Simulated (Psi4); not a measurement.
# PbO (SMILES [O][Pb]): HSE06/def2-TZVP (core potential)

Aim: the vertical ionisation energy of PbO at HSE06/def2-TZVP (core potential), from 2 runs. 

The calculation is run with Psi4 1.11.

**What is known from experiment.**

The most precise values concern the v = 5 level of the excited C′ state of ²⁰⁸PbO. Double-resonance laser spectroscopy of the a–C′ band, on isotopically enriched vapour at 973 K, gives a rotational constant B₅ = 0.2395 ± 0.0003 cm⁻¹ [1]. Vibrational averaging puts B₅ below the equilibrium constant of C′. The vibrational energy is G(5) = 2625.1 ± 0.1 cm⁻¹, taking Te = 24947 cm⁻¹ from earlier work [1]; a revised Te would shift G(5) equally in the opposite sense.

Four other states were seen in emission to the ground state X from flames of lead vapour and ozone at 500–600 K [2]. The a–X (0,0) band lies at 15912 cm⁻¹ from a fit to band heads, and the B–X (0,0) head was observed at 22178 cm⁻¹ [2]. The terms linear in v′ are 478.4 cm⁻¹ for a and 502.0 cm⁻¹ for B, with quadratic terms of −2.5 and −3.8 cm⁻¹ [2]. The authors regard earlier literature constants for a, A and B as better determined than their own [2]. Minimum-to-minimum energies lie above the (0,0) positions by roughly 0.01–0.02 eV, since X has the larger zero-point energy.

For A, the part of the emission that follows laser excitation of the ozone gives a (0,0) head at 19708 cm⁻¹ and a linear term of 441.9 cm⁻¹, under a tentative assignment [2]. Individual heads depart from the A and b fits by up to several tens of cm⁻¹ [2].

The b state has a linear term of 441.0 cm⁻¹ and a head at 16297 cm⁻¹ assigned as (0,0) [2]. This assignment is tentative: the numbering rests on band positions without isotope shifts and could be off by a whole vibrational quantum.

Sources

[1] "Preparation and detection of states with simultaneous spin alignment and molecular orientation in PbO" (2008, arXiv:0807.4851)
[2] "A Study of the Chemiluminescence of the Pb + O3 Reactions" (1976, doi:10.6028/jres.080A.018)

This is context; the session makes no direct comparison.

**1. The structure to begin with**

The species is PbO (2 atoms), meant as a singlet with charge 0. As SMILES, `[O][Pb]`. The bond length is the measured one.

Bond lengths: O1–Pb2 1.922 Å.

**2. Energy and gradient at HSE06/def2-TZVP (core potential)**

Contents of run.py:

```python
import psi4

psi4.set_memory('1600 MB')
psi4.set_num_threads(1)
psi4.core.set_output_file('opb.out', False)

molecule = psi4.geometry("""
0 1
O
Pb 1 1.921813
units angstrom
symmetry c1
no_reorient
no_com
""")

psi4.set_options({
    'basis': 'def2-TZVP',
    'puream': True,
    'e_convergence': 1e-09,
    'd_convergence': 1e-08,
    'scf_type': 'pk',
    'dft_radial_points': 99,
    'dft_spherical_points': 590,
})

E, wfn = psi4.gradient('hse06', molecule=molecule, return_wfn=True)
psi4.oeprop(wfn, 'LOWDIN_CHARGES', 'WIBERG_LOWDIN_INDICES', 'DIPOLE')
print('gradient / Eh bohr^-1')
print(E.np.round(6))
print(f'energy = {wfn.energy():.10f} Eh')
```

Launch:

```console
$ python run.py
```

opb.out:

```text
[...]
    !!!  WARNING: ECP capability is in beta. Please check occupations closely.  !!!
[...]
  Running in c1 symmetry.
[...]
  Nuclear repulsion =   48.462149583710797
[...]
  Multiplicity = 1
[...]
  Nalpha       = 15
  Nbeta        = 15
[...]
    Number of basis functions: 81
[...]
 WARNING: Atomic UHF is not converging! Try casting from a smaller basis or call Rob at CCMST.
   -------------------------
[...]
   @RKS iter   1:  -267.52406114239488   -1.06937e+00   1.33063e-02 ADIIS/DIIS
[...]
   @RKS iter  13:  -268.03316406189504    1.63141e-11   8.03257e-09 DIIS
[...]
    Orbital Energies [Eh]
    ---------------------
    Doubly Occupied:
       1A    -19.143828     2A     -5.538626     3A     -3.367324
       4A     -3.367324     5A     -3.353918     6A     -0.925549
       7A     -0.863654     8A     -0.863654     9A     -0.852128
      10A     -0.852128    11A     -0.790563    12A     -0.468323
      13A     -0.256312    14A     -0.256312    15A     -0.254144
[...]
  @RKS Final Energy:  -268.03316406189504
   => Energetics <=
    Nuclear Repulsion Energy =             48.4621495837107972
    One-Electron Energy =                -537.0249610456664868
    Two-Electron Energy =                 239.7224176567757468
    DFT Exchange-Correlation Energy =     -19.1927702567151002
    Empirical Dispersion Energy =           0.0000000000000000
    VV10 Nonlocal Energy =                  0.0000000000000000
    Total Energy =                       -268.0331640618950360
[...]
  -Total Gradient:
     Atom            X                  Y                   Z
    ------   -----------------  -----------------  -----------------
       1        0.000000000264     0.000000000001    -0.009081652787
       2        0.000000001628    -0.000000007022     0.009103960811
[...]
 Multipole Moments:
 ------------------------------------------------------------------------------------
     Multipole            Electronic (a.u.)      Nuclear  (a.u.)        Total (a.u.)
 ------------------------------------------------------------------------------------
 L = 1.  Multiply by 2.5417464519 to convert [e a0] to [Debye]
 Dipole X            :         -0.0000000            0.0000000           -0.0000000
 Dipole Y            :          0.0000000            0.0000000            0.0000000
 Dipole Z            :         23.1407445          -21.2728729            1.8678716
 Magnitude           :                                                    1.8678716
[...]
```

The script printed:

```text
gradient / Eh bohr^-1
[[ 0.        0.       -0.009082]
 [ 0.       -0.        0.009104]]
energy = -268.0331640619 Eh
```

It took 12 s on 1 thread of AMD EPYC 9R45 (Zen 5), shared host; peak memory 0.55 GiB.

**3. The doublet cation at the same level**

Contents of job.inp:

```
memory 1600 mb

molecule m {
  1 2
  O      0.00000000     0.00000000     0.00000000
  Pb     0.00000000     0.00000000     3.63170023
  units au
  symmetry c1
  no_reorient
  no_com
}

set {
  basis def2-TZVP
  reference uks
  puream true
  e_convergence 1e-09
  d_convergence 1e-08
  scf_type pk
  dft_radial_points 99
  dft_spherical_points 590
  maxiter 100
}

result, w = gradient('hse06', return_wfn=True)
oeprop(w, 'MAYER_INDICES', 'QUADRUPOLE', 'LOWDIN_CHARGES')
```

Launch:

```console
$ psi4 job.inp job.out -n 1
```

job.out, shortened:

```text
[...]
    !!!  WARNING: ECP capability is in beta. Please check occupations closely.  !!!
[...]
  Running in c1 symmetry.
[...]
  Nuclear repulsion =   48.462149641684498
[...]
  Multiplicity = 2
[...]
  Nalpha       = 15
  Nbeta        = 14
[...]
    Number of basis functions: 81
[...]
 WARNING: Atomic UHF is not converging! Try casting from a smaller basis or call Rob at CCMST.
   -------------------------
[...]
   @UKS iter   1:  -267.41709677390469   -1.03292e+00   9.78731e-03 ADIIS/DIIS
[...]
   @UKS iter  17:  -267.69238772520612    7.44080e-11   3.46613e-09 DIIS
[...]
   @S^2 Observed:                7.616003576E-01
[...]
  @UKS Final Energy:  -267.69238772520612
   => Energetics <=
    Nuclear Repulsion Energy =             48.4621496416844977
    One-Electron Energy =                -528.1806572779318003
    Two-Electron Energy =                 231.0091216745614418
    DFT Exchange-Correlation Energy =     -18.9830017635202779
    Empirical Dispersion Energy =           0.0000000000000000
    VV10 Nonlocal Energy =                  0.0000000000000000
    Total Energy =                       -267.6923877252061175
[...]
  -Total Gradient:
     Atom            X                  Y                   Z
    ------   -----------------  -----------------  -----------------
       1       -0.000000001502     0.000000001223     0.014569674218
       2        0.000000002898    -0.000000002419    -0.014576944409
[...]
 Multipole Moments:
 ------------------------------------------------------------------------------------
     Multipole            Electronic (a.u.)      Nuclear  (a.u.)        Total (a.u.)
 ------------------------------------------------------------------------------------
 L = 1.  Multiply by 2.5417464519 to convert [e a0] to [Debye]
 Dipole X            :         -0.0000001            0.0000000           -0.0000001
 Dipole Y            :          0.0000001            0.0000000            0.0000001
 Dipole Z            :        -75.2665835           79.8974051            4.6308215
 Magnitude           :                                                    4.6308215
 L = 2.  Multiply by 1.3450342976 to convert [e a0^2] to [Debye ang]
 Quadrupole XX       :        -19.2670126            0.0000000          -19.2670126
 Quadrupole XY       :         -0.0000000            0.0000000           -0.0000000
[...]
```

It took 16 s on 1 thread of AMD EPYC 9R45 (Zen 5), shared host; peak memory 0.55 GiB.

**4. Summary of results**

Level: HSE06/def2-TZVP (core potential).

| quantity | value |
| --- | --- |
| singlet PbO: total energy | -268.03316 Eh |
| singlet PbO: dipole moment | 4.75 D |
| singlet PbO: HOMO energy | -6.92 eV |
| singlet PbO: LUMO energy | -2.61 eV |
| singlet PbO: HOMO–LUMO gap | 4.30 eV |
| singlet PbO: largest force on an atom | 0.468 eV/Å |
| doublet cation: total energy | -267.69239 Eh |
| doublet cation: HOMO energy (highest over α and β) | -14.44 eV |
| doublet cation: LUMO energy (lowest over α and β) | -11.68 eV |
| doublet cation: ⟨S²⟩ | 0.762 |
| doublet cation: largest force on an atom | 0.750 eV/Å |
| vertical ionisation energy (to the doublet cation) | 9.273 eV |

**Reading.** The vertical ionisation energy comes to 9.27 eV (214 kcal/mol). The largest force (singlet PbO) is 0.47 eV/Å: the shape isn't a stationary point for this species at this level. The negative HOMO energy of the first species, 6.92 eV, lies 2.36 eV below that difference.
